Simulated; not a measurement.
# MnCo3C (Pm-3m): relaxations under a series of pressures, by script

How does MnCo3C (Pm-3m) give way under pressure? A script is to give relaxations under a series of pressures; the system is MnCo3C (Pm-3m).

Program: an electronic-structure code, driven from Python. Level of theory: DFT PBEsol, plane waves, PAW. These are calculated values, not measurements.

**1. The system**

The structure is cubic, space group Pm-3m (No. 221). Conventional cell: a = 3.754 Å, b = 3.754 Å, c = 3.754 Å, α = 90.00°, β = 90.00°, γ = 90.00°. Mn (site symmetry m-3m) has 12 Co at 2.65 Å in its first shell of neighbours. Co (site symmetry 4/mmm) has 2 C at 1.88 Å in its first shell of neighbours. C (site symmetry m-3m) has 6 Co at 1.88 Å in its first shell of neighbours.

The script holds or builds the structure itself.

**2. Script**

The input, mnco3c_compress.py:

```python
'''Volume and enthalpy of MnCo3C against pressure.'''

import dft as az
import numpy as np

def edges_and_angles(cell):
    cell = np.asarray(cell)
    a, b, c = np.linalg.norm(cell, axis=1)
    cosines = cell[1] @ cell[2] / (b * c), cell[0] @ cell[2] / (a * c), cell[0] @ cell[1] / (a * b)
    return (a, b, c, *np.degrees(np.arccos(cosines)))

lattice = az.Lattice.of(
    [3.754344, 0.0, 0.0],
    [0.0, 3.754344, 0.0],
    [0.0, 0.0, 3.754344],
)
sites = [
    ('Mn', [0.5, 0.5, 0.5], 4),
    ('Co', [0.5, 0.0, 0.0], -2.5),
    ('Co', [0.0, 0.5, 0.0], 2.5),
    ('Co', [0.0, 0.0, 0.5], -2.5),
    ('C', [0.0, 0.0, 0.0], 0.0),
]
system = az.Crystal(lattice=lattice)
for symbol, position, moment in sites:
    system = system.atom(symbol, position, moment=moment or None)

base = (
    system.calculation()
    .functional('pbesol')
    .kpoints(6)
    .occupations('fermi_dirac')
    .spin(az.SpinTreatment.COLLINEAR)
)

# H = F + PV, with 1 GPa A^3 = 1/160.21766 eV
rows = []
for pressure in [0, 10, 20, 30, 40]:
    outcome = base.relax(cell=True, pressure=pressure, max_steps=40).run(threads=1, pin='off')
    cell = outcome.lattice.cell_ang
    n_atoms = len(outcome.lattice.sites)
    volume = abs(np.linalg.det(cell)) / n_atoms
    enthalpy = outcome.report['free_energy_ev'] / n_atoms + pressure * volume / 160.21766
    rows.append((pressure, volume, enthalpy, *edges_and_angles(cell)))
    print(f'{pressure} GPa done: {volume:.4f} A^3/atom')

print(' P (GPa)  V (A^3/atom)  H (eV/atom)     a       b       c')
for row in rows:
    print('{:8.1f} {:12.4f} {:14.5f} {:7.4f} {:7.4f} {:7.4f}'.format(*row[:6]))
p, v = np.array([row[0] for row in rows], float), np.array([row[1] for row in rows])
print('mean bulk modulus between rows (GPa):', np.round(-np.diff(p) / np.diff(np.log(v)), 1))
```

**3. The calls as engine input**

The engine receives this input (first run):

```yaml
crystal:
  lattice:
    - [3.754344, 0.0, 0.0]
    - [0.0, 3.754344, 0.0]
    - [0.0, 0.0, 3.754344]
  atoms:
    - { symbol: Mn, position: [0.5, 0.5, 0.5], spin: 4.0 }
    - { symbol: Co, position: [0.5, 0.0, 0.0], spin: -2.5 }
    - { symbol: Co, position: [0.0, 0.5, 0.0], spin: 2.5 }
    - { symbol: Co, position: [0.0, 0.0, 0.5], spin: -2.5 }
    - { symbol: C, position: [0.0, 0.0, 0.0] }
kpoints:
  mp_grid:
    grid: [6, 6, 6]
hamiltonian:
  xc: pbesol
magnetization:
  spin_polarized: true
scf:
  occupations:
    method: fermi_dirac
relax:
  max_steps: 40
  cell:
    p_target: 0.0
```

**4. The run**

On the command line:

```
$ python mnco3c_compress.py
```

Output:

```text
DeckWarning: basis.ecutwfc = 420 eV, auto-derived from the records' recommended cutoffs: set by Mn (normal level)
RunWarning: the starting moments were not kept: 2 of 4 ended reversed and 2 kept their direction, counting a site from 0.1 μB. The largest reversed, site 3 (counted from 0, in the order of the report's site_moments_mub), started with -2.5 μB and closes at +8.0e-1 μB in its sphere. The SCF closed on another magnetic arrangement than the starting moments describe; that does not show which of the [...]
0 GPa done: 10.1015 A^3/atom
10 GPa done: 9.7198 A^3/atom
20 GPa done: 9.4054 A^3/atom
30 GPa done: 9.1384 A^3/atom
40 GPa done: 8.9064 A^3/atom
 P (GPa)  V (A^3/atom)  H (eV/atom)     a       b       c
     0.0      10.1015    -3878.84467  3.6965  3.6965  3.6965
    10.0       9.7198    -3878.22655  3.6493  3.6493  3.6493
    20.0       9.4054    -3877.62997  3.6095  3.6095  3.6095
    30.0       9.1384    -3877.05147  3.5750  3.5750  3.5750
    40.0       8.9064    -3876.48855  3.5445  3.5445  3.5445
mean bulk modulus between rows (GPa): [259.6 304.1 347.3 389. ]
```

(Warnings from the package without file and line, shortened, repeats left out.)

It took 5.8 min on 1 thread of Intel Xeon 6975P-C (Granite Rapids), shared host; peak memory 0.62 GiB.

**5. What each run gave**

One row for each of the 5 runs:

```
run  pressure asked (GPa)  energy from run 1 (meV/atom)  final volume (Å³/atom)  pressure (GPa)  moment (μB/cell)  SCF cycles in all  CPU time (s)
  1                     0                          0.00                   10.10            0.00              5.90                 92            72
  2                    10                         11.46                    9.72           10.00              5.67                 91            71
  3                    20                         40.63                    9.41           20.00              5.48                 93            70
  4                    30                         82.08                    9.14           30.00              5.33                 92            68
  5                    40                        132.53                    8.91           40.00              5.20                 97            69
```

Energies are free energies F = E - TS of the smeared occupations. 

**6. Path of the relaxation of run 1**

Relaxation path:

| step | E - E(step 1) (eV/cell) | largest force component (eV/Å) | pressure (GPa) | volume (Å³) |
| --- | --- | --- | --- | --- |
| 1 | 0.0000 | 0.0000 | -9.93 | 52.92 |
| 2 | -0.0621 | 0.0000 | -4.92 | 51.63 |
| 3 | -0.0815 | 0.0000 | 0.45 | 50.43 |
| 4 | -0.0814 | 0.0000 | -0.02 | 50.53 |
| 5 | -0.0782 | 0.0000 | -0.11 | 50.53 |
| 6 | -0.0782 | 0.0000 | 0.00 | 50.51 |
| 7 | -0.0782 | 0.0000 | 0.00 | 50.51 |

Step 1 is the start. Steps 5, 7 each repeat the geometry before them on a plane-wave basis chosen anew, so the energy can jump there without any move.

«Before» is this run's own start.

|  | before | after | change |
| --- | --- | --- | --- |
| a (Å) | 3.754 | 3.696 | -1.5 % |
| b (Å) | 3.754 | 3.696 | -1.5 % |
| c (Å) | 3.754 | 3.696 | -1.5 % |
| volume (Å³/atom) | 10.58 | 10.10 | -4.6 % |
| shortest distance (Å) | 1.877 | 1.848 | -1.5 % |
| space group (0.01 Å) | Pm-3m | Pm-3m | same |

**7. Path of the relaxation of run 5**

Step by step:

| step | energy from step 1 (eV/cell) | largest force component (eV/Å) | pressure (GPa) | volume (Å³) |
| --- | --- | --- | --- | --- |
| 1 | 0.0000 | 0.0000 | -9.93 | 52.92 |
| 2 | 0.1645 | 0.0000 | 22.65 | 46.67 |
| 3 | 0.7390 | 0.0000 | 46.03 | 43.92 |
| 4 | 0.5692 | 0.0000 | 39.94 | 44.56 |
| 5 | 0.5707 | 0.0000 | 40.00 | 44.55 |
| 6 | 0.5796 | 0.0000 | 39.82 | 44.55 |
| 7 | 0.5845 | 0.0000 | 40.00 | 44.53 |
| 8 | 0.5845 | 0.0000 | 40.00 | 44.53 |

Step 1 is the start. Steps 6, 8 each repeat the geometry before them on a plane-wave basis chosen anew, so the energy can jump there without any move.

«Before» is this run's own start.

|  | before | after | change |
| --- | --- | --- | --- |
| a (Å) | 3.754 | 3.545 | -5.6 % |
| b (Å) | 3.754 | 3.545 | -5.6 % |
| c (Å) | 3.754 | 3.545 | -5.6 % |
| volume (Å³/atom) | 10.58 | 8.91 | -15.8 % |
| shortest distance (Å) | 1.877 | 1.772 | -5.6 % |
| space group (0.01 Å) | Pm-3m | Pm-3m | same |

Under a set pressure the enthalpy E + pV is minimised, so E itself may rise.

**8. Outcome**

```
                                   quantity             value
bulk modulus between neighbouring pressures  259.6 to 389 GPa
                              runs compared                 5
                            range of energy   132.53 meV/atom
```

What this shows: The crystal stiffens as it is compressed. The volume falls from 10.10 Å³ an atom at 0 GPa to 8.91 at 40 GPa, by 11.8 %. Between 0 and 10 GPa, -V dP/dV is about 260 GPa, a mean over that step. In run 1, the volume shrank by 4.6 % over 4 moves, and the space group stayed Pm-3m. In run 5, the volume shrank by 15.8 % over 5 moves under the 40 GPa asked, and the space group stayed Pm-3m. Notes:
- The SCF didn't keep the moments it started from (some shrank, vanished or turned); what is printed is the state reached.
- At a fixed pressure a relaxation lowers the enthalpy F + PV, while F alone can rise.
- The mesh is modest for a metal, so energies can be off by several to tens of meV an atom and pressures by half a GPa or more; differences at equal mesh fare better.
- This cell is a computed structure, which may not be the phase found in nature.
- Symmetry holds the cell in this phase, so another phase that may be stable under pressure is not reached. The starting moments were not kept in at least one run, so it stands on a weaker or other magnetic state than the one typed.
